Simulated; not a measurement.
# SiAsH₃ (triplet): one geometry, many settings at a displaced geometry (v1), part 2 of 2

Gaussian basis; the settings change from run to run. The steps go on from the part before.

### 7 BCCD(T)/6-31G

in.yaml

```yaml
crystal:
  periodic: [false, false, false]
  atoms:
    - {symbol: Si, position_ang: [0.001602, -0.106967, 1.684797]}
    - {symbol: As, position_ang: [0.000768, 0.043887, -0.678175]}
    - {symbol: H, position_ang: [-1.155151, 0.617883, 2.195288]}
    - {symbol: H, position_ang: [1.149842, 0.555062, 2.225091]}
    - {symbol: H, position_ang: [-0.096433, -1.454571, -0.956256]}
basis:
  gaussian: {orbitals: 6-31G}
magnetization: {spin_polarized: true, initial_magnetization: 2}
hamiltonian: {xc: {name: PBE0}, pseudopotentials: {relativity: none}}
correlation: {method: bccd_t, electrons: outside_noble_gas}
output: {forces: true}
```

Started as:

```sh
$ dft run in.yaml --threads 1 --pin off --events-out ev --progress --plain --max-ram 2393MiB
```

The log of the run, cut to the lines that bear on the results:

```text
Functional definition: PBE0
  name "PBE0"
  cite "Adamo & Barone, J. Chem. Phys. 110, 6158 (1999) doi:10.1063/1.478522"
  cite "Perdew, Burke & Ernzerhof, Phys. Rev. Lett. 77, 3865 (1996) doi:10.1103/PhysRevLett.77.3865"
  parent pbe
[...]
486 factors; integrals over basis functions are off by at most 3.3e-4 eV
[...]
mean field -68743.96949912 eV, -2526.2942827567 hartree, gradient 7.1e-6 eV, S^2 2.002660; 0 other end points of the search recorded, 0 dependent functions left out
19 core orbitals not correlated: weight in the atoms' cores, before any rotation towards them, 0.999 or more for the frozen orbitals, at most 0.000 for the correlated occupied ones
reference -68692.58404024 eV, -2524.4059019731 hartree; 7, 5 occupied and 22, 24 virtual orbitals, 486 factors
second order -2.47851591 eV of doubles, -0.16398420 eV of singles
cycle   1  -3.09837278 eV  change   -4.6e-1 eV  update   6.0e-2
[...]
cycle  13  -3.32853577 eV  change    1.0e-6 eV  update   8.1e-7
perturbative correction -0.05824884 eV, -0.0021406055 hartree
[...]
Total energy: -68695.97082485 eV, -2524.5303640118 hartree
Atom 0 at     0.001602    -0.106967     1.684797 Å, force    -0.490665    -1.214716    -0.206720 eV/Å
Atom 1 at     0.000768     0.043887    -0.678175 Å, force     0.043750     0.459488    -0.841798 eV/Å
Atom 2 at    -1.155151     0.617883     2.195288 Å, force    -1.048556     0.518105     0.489181 eV/Å
Atom 3 at     1.149842     0.555062     2.225091 Å, force     1.519289     0.728102     0.694153 eV/Å
Atom 4 at    -0.096433    -1.454571    -0.956256 Å, force    -0.023818    -0.490979    -0.134816 eV/Å
Dipole moment:     0.004254    -0.135734     0.064071 e Å
```

It took 5 s on 1 thread of Arm Neoverse V2, shared host.

From the report: ⟨S²⟩ of the determinant 2.003 (pure triplet: 2.00); correlation -3.3868 eV; largest double amplitude 0.07.

### 8 MRCISD+Q(relaxed)(6,5)/STO-3G

in.yaml

```yaml
crystal:
  periodic: [false, false, false]
  atoms:
    - {symbol: Si, position_ang: [0.001602, -0.106967, 1.684797]}
    - {symbol: As, position_ang: [0.000768, 0.043887, -0.678175]}
    - {symbol: H, position_ang: [-1.155151, 0.617883, 2.195288]}
    - {symbol: H, position_ang: [1.149842, 0.555062, 2.225091]}
    - {symbol: H, position_ang: [-0.096433, -1.454571, -0.956256]}
basis:
  gaussian: {orbitals: STO-3G}
magnetization: {spin_polarized: false, initial_magnetization: 2}
correlation: {method: fic_mrcisd_q_relaxed, electrons: all, active_space: {window: {electrons: 6, orbitals: 5}}}
```

The command is unchanged.

The log of the run, cut to the lines that bear on the results:

```text
Functional definition: HF
  name "HF"
  cite "Fock, Z. Phys. 61, 126 (1930) doi:10.1007/BF01340294"
  parent pbe
[...]
310 factors; integrals over basis functions are off by at most 4.0e-5 eV
[...]
mean field -67935.25572890 eV, -2496.5745998669 hartree, gradient 5.4e-6 eV, S^2 2.000000; 0 other end points of the search recorded, 0 dependent functions left out
reference -67935.25572890 eV, -2496.5745998669 hartree; 26, 24 occupied and 4, 6 virtual orbitals, 310 factors
state -67935.82802849 eV, -2496.5956314889 hartree
contracted CI cycle   1: correlation 0.00000000 eV, 0.0000000000 hartree, residual 8.45e0 eV
contracted CI cycle   2: correlation -1.44950252 eV, -0.0532682352 hartree, residual 2.49e0 eV
contracted CI cycle   3: correlation -1.52395308 eV, -0.0560042426 hartree, residual 6.08e-1 eV
contracted CI cycle   4: correlation -1.53055244 eV, -0.0562467648 hartree, residual 1.91e-1 eV
[...]
contracted CI cycle   4: correlation -1.71949691 eV, -0.0631903461 hartree, residual 1.49e-1 eV
contracted CI cycle   5: correlation -1.71992398 eV, -0.0632060403 hartree, residual 5.03e-2 eV
contracted CI cycle   6: correlation -1.71996438 eV, -0.0632075251 hartree, residual 1.37e-2 eV
contracted CI cycle   7: correlation -1.71996818 eV, -0.0632076648 hartree, residual 5.04e-3 eV
contracted CI cycle   8: correlation -1.71996869 eV, -0.0632076837 hartree, residual 1.91e-3 eV
state -67935.63549924 eV, -2496.5885561695 hartree; corrected -67937.44086675 eV, -2496.6549022018 hartree
state -67935.63549924 eV, -2496.5885561695 hartree; corrected -67937.44086675 eV, -2496.6549022018 hartree
the orbitals are reached from a further start. From the first start the search ends at -67935.82800485 eV, -2496.5956306203 hartree
WARN: the results are in doubt because another end's mean lies 0.193 eV lower, and its corrected mean 0.010 eV higher
Total energy: -67937.44086675 eV, -2496.6549022018 hartree
In doubt: another end's mean lies 0.193 eV lower, and its corrected mean 0.010 eV higher
```

Run time: 1.2 s. Hardware: 1 thread of Arm Neoverse V2, shared host.

From the report: 100 determinants; active occupations 2.00, 1.97, 1.00, 1.00, 0.03. Mind the lines of doubt at the end of the log.

### 9 BCCD(T) on UHF/def2-mTZVP

Edit in.yaml of step 8 so:

```diff
@@ -9,4 +9,6 @@
 basis:
-  gaussian: {orbitals: STO-3G}
-magnetization: {spin_polarized: false, initial_magnetization: 2}
-correlation: {method: fic_mrcisd_q_relaxed, electrons: all, active_space: {window: {electrons: 6, orbitals: 5}}}
+  gaussian: {orbitals: def2-mTZVP, fitting: {mean_field: def2-universal-jkfit}}
+magnetization: {spin_polarized: true, initial_magnetization: 2}
+correlation: {method: bccd_t, electrons: outside_noble_gas}
+accuracy: high
+output: {forces: true}
```

The command is unchanged.

The log of the run, cut to the lines that bear on the results:

```text
Functional definition: HF
  name "HF"
  cite "Fock, Z. Phys. 61, 126 (1930) doi:10.1007/BF01340294"
  parent pbe
[...]
448 factors; integrals over basis functions are off by at most 6.3e-1 eV
[...]
mean field -68703.96340970 eV, -2524.8240860874 hartree, gradient 7.8e-9 eV, S^2 2.015578; 1 other end points of the search recorded, 0 dependent functions left out
determinant -68703.96340970 eV, -2524.8240860874 hartree, with singles and doubles -68709.05856957 eV, -2525.0113297590 hartree
determinant -68701.52500089 eV, -2524.7344762165 hartree, with singles and doubles -68706.60558852 eV, -2524.9211843682 hartree
19 core orbitals not correlated: weight in the atoms' cores, before any rotation towards them, 1.000 or more for the frozen orbitals, at most 0.000 for the correlated occupied ones
reference -68703.96340970 eV, -2524.8240860874 hartree; 7, 5 occupied and 41, 43 virtual orbitals, 448 factors
second order -4.12971659 eV of doubles, -0.00000000 eV of singles
cycle   1  -5.07825484 eV  change   -2.1e-1 eV  update   2.0e-2
[...]
cycle  23  -5.09228243 eV  change   2.5e-10 eV  update   1.0e-9
perturbative correction -0.16540180 eV, -0.0060784041 hartree
[...]
Total energy: -68709.22109393 eV, -2525.0173024192 hartree
Atom 0 at     0.001602    -0.106967     1.684797 Å, force    -0.479734    -0.765547    -0.590204 eV/Å
Atom 1 at     0.000768     0.043887    -0.678175 Å, force     0.035279     0.279811    -0.119854 eV/Å
Atom 2 at    -1.155151     0.617883     2.195288 Å, force    -0.626773     0.272091     0.268570 eV/Å
Atom 3 at     1.149842     0.555062     2.225091 Å, force     1.080114     0.492642     0.447390 eV/Å
Atom 4 at    -0.096433    -1.454571    -0.956256 Å, force    -0.008886    -0.278997    -0.005902 eV/Å
Dipole moment:     0.005092    -0.119215     0.045731 e Å
```

It took 13 s on 1 thread of Arm Neoverse V2, shared host; peak memory 0.3 GiB.

From the report: ⟨S²⟩ of the determinant 2.016 (pure triplet: 2.00); correlation -5.2577 eV; largest double amplitude 0.05.

### 10 HF/cc-pVDZ

in.yaml

```yaml
crystal:
  periodic: [false, false, false]
  atoms:
    - {symbol: Si, position_ang: [0.001602, -0.106967, 1.684797]}
    - {symbol: As, position_ang: [0.000768, 0.043887, -0.678175]}
    - {symbol: H, position_ang: [-1.155151, 0.617883, 2.195288]}
    - {symbol: H, position_ang: [1.149842, 0.555062, 2.225091]}
    - {symbol: H, position_ang: [-0.096433, -1.454571, -0.956256]}
basis:
  gaussian: {orbitals: cc-pVDZ}
magnetization: {spin_polarized: false, initial_magnetization: 2}
hamiltonian: {xc: hf}
output: {forces: true, orbitals: {seedname: orbitals}}
```

Same command.

The log of the run, cut to the lines that bear on the results:

```text
Functional definition: HF
  name "HF"
  cite "Fock, Z. Phys. 61, 126 (1930) doi:10.1007/BF01340294"
  parent pbe
[...]
642 factors; integrals over basis functions are off by at most 1.2e-3 eV
[...]
mean field -68703.17771907 eV, -2524.7952124894 hartree, gradient 2.0e-5 eV, S^2 2.000000; 0 other end points of the search recorded, 0 dependent functions left out
[...]
reference -68703.17771907 eV, -2524.7952124894 hartree; 26, 24 occupied and 34, 36 virtual orbitals, 642 factors
Total energy: -68703.17771907 eV, -2524.7952124894 hartree
Atom 0 at     0.001602    -0.106967     1.684797 Å, force    -0.510495    -0.695321    -0.386680 eV/Å
Atom 1 at     0.000768     0.043887    -0.678175 Å, force     0.010170    -0.203707    -0.407561 eV/Å
Atom 2 at    -1.155151     0.617883     2.195288 Å, force    -0.637084     0.225076     0.258081 eV/Å
Atom 3 at     1.149842     0.555062     2.225091 Å, force     1.117339     0.464318     0.443069 eV/Å
Atom 4 at    -0.096433    -1.454571    -0.956256 Å, force     0.020070     0.209635     0.093091 eV/Å
Dipole moment:     0.006501    -0.126281     0.090323 e Å
```

Run time: 1.1 s. Hardware: 1 thread of Arm Neoverse V2, shared host.

### 11 All runs side by side

Where basis and cores are those of an earlier UCCSDT(Q)/cc-pVDZ run (-68709.3442 eV), and the state is the same kind, the miss against it is given. † marks a result that the program doubts.

```tsv
level	correlated	functions	energy (eV)	from UCCSDT(Q) (meV)	time
CCSD on ROHF/6-31G	outside noble gas	48	-68696.0110		2.2 s
CISD/6-31G	outside noble gas	48	-68695.8270		3.6 s
NEVPT2(4,5)/cc-pVDZ †	outside noble gas	60	-68708.0468	1297.4	7 s
CASSCF(2,3)/cc-pVDZ		60	-68703.1777	6166.5	1.7 s
MRCISD+Q(8,6)/STO-3G (excited root 1 of an average) †	all	30	-67934.2988		3.2 s
BCCD(T)/6-31G (on PBE0 orbitals)	outside noble gas	48	-68695.9708		5 s
MRCISD+Q(relaxed)(6,5)/STO-3G †	all	30	-67937.4409		1.2 s
BCCD(T) on UHF/def2-mTZVP	outside noble gas	67	-68709.2211		13 s
HF/cc-pVDZ		60	-68703.1777	6166.5	1.1 s
```

### 12 Results

What follows sums up all 2 parts.

```
quantity                            value
    runs                                9
quickest                HF/cc-pVDZ, 1.1 s
 slowest  BCCD(T) on UHF/def2-mTZVP, 13 s
```

In words: Total energies in different bases, with other cores or another treatment of relativity can't be set against each other. BCCD(T) on UHF/def2-mTZVP took 12 times as long as HF/cc-pVDZ; the jobs differ in more than the method. Hartree-Fock, CASSCF and CASCI lack dynamic correlation by design.
